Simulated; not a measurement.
# FGe₂H₅O: a spread of methods and bases, part 2 of 2

Gaussian basis; the settings change from run to run. The steps go on from the part before.

**8. CAM-B3LYP/aug-cc-pVDZ**

Set apart from the defaults: multiplicity 3, D3(BJ) with three-body dispersion.

Input file in.yaml:

```yaml
crystal:
  periodic: [false, false, false]
  atoms:
    - {symbol: F, position_ang: [-2.387665, 1.757057, 0.071893]}
    - {symbol: Ge, position_ang: [-0.700363, 1.389630, 0.183242]}
    - {symbol: O, position_ang: [-0.615141, -0.330564, -0.120869]}
    - {symbol: Ge, position_ang: [0.749583, -1.464674, -0.195103]}
    - {symbol: H, position_ang: [0.000706, 2.184808, -0.927161]}
    - {symbol: H, position_ang: [-0.268594, 1.721004, 1.618648]}
    - {symbol: H, position_ang: [1.467312, -1.467194, 1.167139]}
    - {symbol: H, position_ang: [1.714845, -1.008245, -1.304539]}
    - {symbol: H, position_ang: [0.127717, -2.828122, -0.510453]}
basis:
  gaussian: {orbitals: aug-cc-pVDZ}
magnetization: {spin_polarized: true, initial_magnetization: 2}
hamiltonian: {xc: {name: CAM-B3LYP}, dispersion: d3bjatm}
output: {forces: true}
```

Run with:

```bash
$ dft run in.yaml --threads 4 --pin off --events-out ev --progress --plain --max-ram 10444MiB
```

The log of the run:

```text
Functional definition: CAM-B3LYP
  name "CAM-B3LYP"
  cite "Yanai, Tew & Handy, Chem. Phys. Lett. 393, 51 (2004) doi:10.1016/j.cplett.2004.06.011"
  cite "Iikura, Tsuneda, Yanai & Hirao, J. Chem. Phys. 115, 3540 (2001) doi:10.1063/1.1383587"
  cite "Becke, Phys. Rev. A 38, 3098 (1988) doi:10.1103/PhysRevA.38.3098"
  cite "Lee, Yang & Parr, Phys. Rev. B 37, 785 (1988) doi:10.1103/PhysRevB.37.785"
  cite "Vosko, Wilk & Nusair, Can. J. Phys. 58, 1200 (1980) doi:10.1139/p80-159"
  parameter alpha = 0.19
  parameter beta = 0.46
  parameter omega = 0.33/bohr
  parameter ac = 0.81
  # Exact exchange under (alpha + beta erf(omega r))/r, Becke's under what is left of 1/r.
  exchange = (1 - alpha - beta)*b88_x + beta*b88_x_sr(omega) + alpha*exact_x + beta*exact_x_lr(omega)
  correlation = (1 - ac)*vwn5_c + ac*lyp_c
1663 factors; integrals over basis functions are off by at most 4.8e-4 eV
609 factors; integrals over basis functions are off by at most 6.2e-6 eV
mean field evaluation 1: about -117872.7430 eV, gradient 4.5e1 eV
mean field evaluation 2: about -117847.2571 eV, gradient 9.0e1 eV
mean field evaluation 4: about -117880.6806 eV, gradient 1.0e1 eV
mean field evaluation 8: about -117881.2044 eV, gradient 6.6e-1 eV
mean field evaluation 16: about -117881.2496 eV, gradient 2.4e-2 eV
mean field evaluation 32: about -117881.2497 eV, gradient 6.3e-5 eV
mean field -117881.24968983 eV, -4332.0560233202 hartree, gradient 3.6e-6 eV, S^2 2.008693; 6 other end points of the search recorded, 0 dependent functions left out
the calculation of the forces begins
reference -117881.24987431 eV, -4332.0560300998 hartree; 44, 42 occupied and 119, 121 virtual orbitals, 1663 factors
Total energy: -117881.39150814 eV, -4332.0612350471 hartree
Atom 0 at    -2.387665     1.757057     0.071893 Å, force    -0.689646     0.092960    -0.055890 eV/Å
Atom 1 at    -0.700363     1.389630     0.183242 Å, force     0.819161     3.443940     0.711439 eV/Å
Atom 2 at    -0.615141    -0.330564    -0.120869 Å, force    -3.225768    -1.200908    -0.532513 eV/Å
Atom 3 at     0.749583    -1.464674    -0.195103 Å, force     3.057967    -3.035512    -0.260495 eV/Å
Atom 4 at     0.000706     2.184808    -0.927161 Å, force    -0.074194     0.221101     0.033224 eV/Å
Atom 5 at    -0.268594     1.721004     1.618648 Å, force    -0.071302     0.219517     0.033603 eV/Å
Atom 6 at     1.467312    -1.467194     1.167139 Å, force     0.084385     0.063386    -0.040265 eV/Å
Atom 7 at     1.714845    -1.008245    -1.304539 Å, force     0.071951     0.041981     0.078268 eV/Å
Atom 8 at     0.127717    -2.828122    -0.510453 Å, force     0.027446     0.153536     0.032627 eV/Å
Dipole moment:     0.391341     0.094242     0.058912 e Å
```

Wall time 21 s (4 threads of Intel Xeon Platinum 8375C at 2.90GHz, shared host); peak memory 1 GiB.

Largest force 4.317 eV/Å, dipole 1.95 D, ⟨S²⟩ 2.009.

**9. PBE0/def2-mTZVP**

Set apart from the defaults: atoms shaken by 0.08 Å, D3(BJ) with three-body dispersion, relativity set to none, the search for lower states set to off.

Input file in.yaml:

```yaml
crystal:
  periodic: [false, false, false]
  atoms:
    - {symbol: F, position_ang: [-2.415333, 1.658917, 0.170652]}
    - {symbol: Ge, position_ang: [-0.690185, 1.398873, 0.126481]}
    - {symbol: O, position_ang: [-0.621942, -0.214433, -0.212919]}
    - {symbol: Ge, position_ang: [0.900287, -1.315053, -0.387671]}
    - {symbol: H, position_ang: [0.159986, 2.165800, -0.982904]}
    - {symbol: H, position_ang: [-0.291340, 1.661987, 1.732245]}
    - {symbol: H, position_ang: [1.532482, -1.478782, 1.057520]}
    - {symbol: H, position_ang: [1.616166, -1.054443, -1.191337]}
    - {symbol: H, position_ang: [0.164547, -2.781545, -0.426982]}
basis:
  gaussian: {orbitals: def2-mTZVP}
hamiltonian: {xc: {name: PBE0}, dispersion: d3bjatm, pseudopotentials: {relativity: none}}
scf: {lower_state_search: off}
output: {forces: true}
```

Same command.

The log of the run:

```text
Functional definition: PBE0
  name "PBE0"
  cite "Adamo & Barone, J. Chem. Phys. 110, 6158 (1999) doi:10.1063/1.478522"
  cite "Perdew, Burke & Ernzerhof, Phys. Rev. Lett. 77, 3865 (1996) doi:10.1103/PhysRevLett.77.3865"
  parent pbe
  parameter a = 0.25
  parameter kappa = 0.804
  parameter beta = 0.06672455060314922
  exchange = (1 - a)*pbe_x(kappa = kappa, mu = beta*pi^2/3) + a*exact_x
  correlation = pbe_c(beta = beta)
these checks for a lower state are left out or cut short: stability, starts, cluster_reference, orbital_swaps, neighbouring_geometries, increment
1217 factors; integrals over basis functions are off by at most 9.4e-4 eV
mean field evaluation 1: about -117855.4714 eV, gradient 6.8e1 eV
mean field evaluation 2: about -117830.8533 eV, gradient 1.3e2 eV
mean field evaluation 4: about -117861.9997 eV, gradient 9.5e0 eV
mean field evaluation 8: about -117862.1303 eV, gradient 5.6e-1 eV
mean field evaluation 16: about -117862.1310 eV, gradient 4.3e-5 eV
mean field -117862.13100475 eV, -4331.3534246027 hartree, gradient 5.7e-6 eV, S^2 0.000000; 0 other end points of the search recorded, 0 dependent functions left out
the calculation of the forces begins
reference -117862.13103618 eV, -4331.3534257580 hartree; 43, 43 occupied and 87, 87 virtual orbitals, 1217 factors
Total energy: -117862.27565961 eV, -4331.3587405709 hartree
Atom 0 at    -2.415333     1.658917     0.170652 Å, force     0.219356     0.381641    -0.375854 eV/Å
Atom 1 at    -0.690185     1.398873     0.126481 Å, force     0.373651     3.447520     2.368371 eV/Å
Atom 2 at    -0.621942    -0.214433    -0.212919 Å, force     2.003488    -4.550579    -1.186582 eV/Å
Atom 3 at     0.900287    -1.315053    -0.387671 Å, force   -15.322344    -6.266502    16.529014 eV/Å
Atom 4 at     0.159986     2.165800    -0.982904 Å, force    -0.703580    -0.007641     0.604801 eV/Å
Atom 5 at    -0.291340     1.661987     1.732245 Å, force    -0.200389    -0.016659    -1.739924 eV/Å
Atom 6 at     1.532482    -1.478782     1.057520 Å, force    -0.095186     0.536307    -0.656255 eV/Å
Atom 7 at     1.616166    -1.054443    -1.191337 Å, force    13.035391     5.131418   -15.096558 eV/Å
Atom 8 at     0.164547    -2.781545    -0.426982 Å, force     0.689614     1.344495    -0.447013 eV/Å
Dipole moment:     0.862540    -0.105373    -0.253702 e Å
Checks for a lower state left out: stability, starts, cluster_reference, orbital_swaps, neighbouring_geometries, increment
```

Wall time 1.4 s (4 threads of Intel Xeon Platinum 8375C at 2.90GHz, shared host).

Largest force 23.393 eV/Å, dipole 4.35 D.

**10. RPBE/cc-pVTZ-DK**

Set apart from the defaults: multiplicity 3, restricted open-shell orbitals, atoms shaken by 0.03 Å, D3(BJ) with three-body dispersion.

Input file in.yaml:

```yaml
crystal:
  periodic: [false, false, false]
  atoms:
    - {symbol: F, position_ang: [-2.401950, 1.763472, 0.076571]}
    - {symbol: Ge, position_ang: [-0.659973, 1.418597, 0.184311]}
    - {symbol: O, position_ang: [-0.603447, -0.308146, -0.148181]}
    - {symbol: Ge, position_ang: [0.774063, -1.461194, -0.211479]}
    - {symbol: H, position_ang: [0.017711, 2.223617, -0.942589]}
    - {symbol: H, position_ang: [-0.277785, 1.673454, 1.572519]}
    - {symbol: H, position_ang: [1.516521, -1.442927, 1.178787]}
    - {symbol: H, position_ang: [1.699502, -1.097349, -1.331757]}
    - {symbol: H, position_ang: [0.091743, -2.803027, -0.487364]}
basis:
  gaussian: {orbitals: cc-pVTZ-DK}
magnetization: {spin_polarized: false, initial_magnetization: 2}
hamiltonian: {xc: {name: RPBE}, dispersion: d3bjatm}
output: {forces: true}
```

The command is unchanged.

The log of the run:

```text
Functional definition: RPBE
  name "RPBE"
  cite "Hammer, Hansen & Nørskov, Phys. Rev. B 59, 7413 (1999) doi:10.1103/PhysRevB.59.7413"
  cite "Perdew, Burke & Ernzerhof, Phys. Rev. Lett. 77, 3865 (1996) doi:10.1103/PhysRevLett.77.3865"
  parameter kappa = 0.804
  parameter beta = 0.06672455060314922
  exchange = rpbe_x(kappa = kappa, mu = beta*pi^2/3)
  correlation = pbe_c(beta = beta)
1359 factors; their error is unknown
mean field evaluation 1: about -119057.2446 eV, gradient 7.4e1 eV
mean field evaluation 2: about -118954.8310 eV, gradient 2.0e2 eV
mean field evaluation 4: about -119059.7771 eV, gradient 4.7e1 eV
mean field evaluation 8: about -119066.3879 eV, gradient 4.6e0 eV
mean field evaluation 16: about -119066.4087 eV, gradient 2.5e0 eV
mean field evaluation 32: about -118963.4293 eV, gradient 1.5e2 eV
mean field evaluation 64: about -119066.3534 eV, gradient 1.1e0 eV
mean field evaluation 96: about -119065.5444 eV, gradient 2.3e0 eV
mean field evaluation 128: about -119056.3744 eV, gradient 6.7e1 eV
mean field -119066.45450484 eV, -4375.6114969113 hartree, gradient 1.2e-5 eV, S^2 2.000000; 12 other end points of the search recorded, 0 dependent functions left out
the calculation of the forces begins
reference -119066.45455579 eV, -4375.6114987837 hartree; 44, 42 occupied and 172, 174 virtual orbitals, 1359 factors
Total energy: -119067.48003013 eV, -4375.6491842707 hartree
Relativity: scalar
Atom 0 at    -2.401950     1.763472     0.076571 Å, force     0.302660     0.055664     0.014631 eV/Å
Atom 1 at    -0.659973     1.418597     0.184311 Å, force    -0.452581     1.810829    -0.914884 eV/Å
Atom 2 at    -0.603447    -0.308146    -0.148181 Å, force    -2.565832    -1.093331    -0.501491 eV/Å
Atom 3 at     0.774063    -1.461194    -0.211479 Å, force     1.569020    -2.114955     0.712302 eV/Å
Atom 4 at     0.017711     2.223617    -0.942589 Å, force    -0.049079     0.443861     0.019721 eV/Å
Atom 5 at    -0.277785     1.673454     1.572519 Å, force     0.340144     0.676989     1.480024 eV/Å
Atom 6 at     1.516521    -1.442927     1.178787 Å, force     0.064095    -0.016782    -0.358518 eV/Å
Atom 7 at     1.699502    -1.097349    -1.331757 Å, force     0.780514     0.223783    -0.514202 eV/Å
Atom 8 at     0.091743    -2.803027    -0.487364 Å, force     0.011060     0.013943     0.062416 eV/Å
Dipole moment:     0.429755     0.118227     0.069447 e Å
```

Run time: 15 s. Hardware: 4 threads of Intel Xeon Platinum 8375C at 2.90GHz, shared host; peak memory 0.52 GiB.

Largest force 2.834 eV/Å, dipole 2.17 D.

**11. The runs in one table**

```csv
level,charge,multiplicity,geometry,functions,energy (eV),time
wB97X-V/def2-mTZVPP,0,1,shaken,145,-117873.289,5 s
RPA/def2-SVPD,0,1,relaxed,162,-117782.169,16 s
B3LYP/def2-TZVP,0,1,scaled,188,-117888.078,2.4 s
RPA/ANO-RCC-VTZP,0,3,relaxed,216,-118997.903,56 s
HSE06/cc-pVTZ,0,3,shaken,216,-117861.968,60 s
MP2/x2c-TZVPPall,0,1,shaken,228,-118986.948,9 s
CAM-B3LYP/aug-cc-pVDZ,0,3,relaxed,163,-117881.392,21 s
PBE0/def2-mTZVP,0,1,shaken,130,-117862.276,1.4 s
RPBE/cc-pVTZ-DK,0,3,shaken,216,-119067.480,15 s
```

**12. Summary of results**

What follows sums up all 2 parts.

```
quantity                   value
    runs                       9
quickest  PBE0/def2-mTZVP, 1.4 s
 slowest     HSE06/cc-pVTZ, 60 s
```

**Reading.** The runs differ in state or geometry as well as level, so their energies can't be set against each other. HSE06/cc-pVTZ took 41 times as long as PBE0/def2-mTZVP. The jobs differ in tasks and options as well as level.
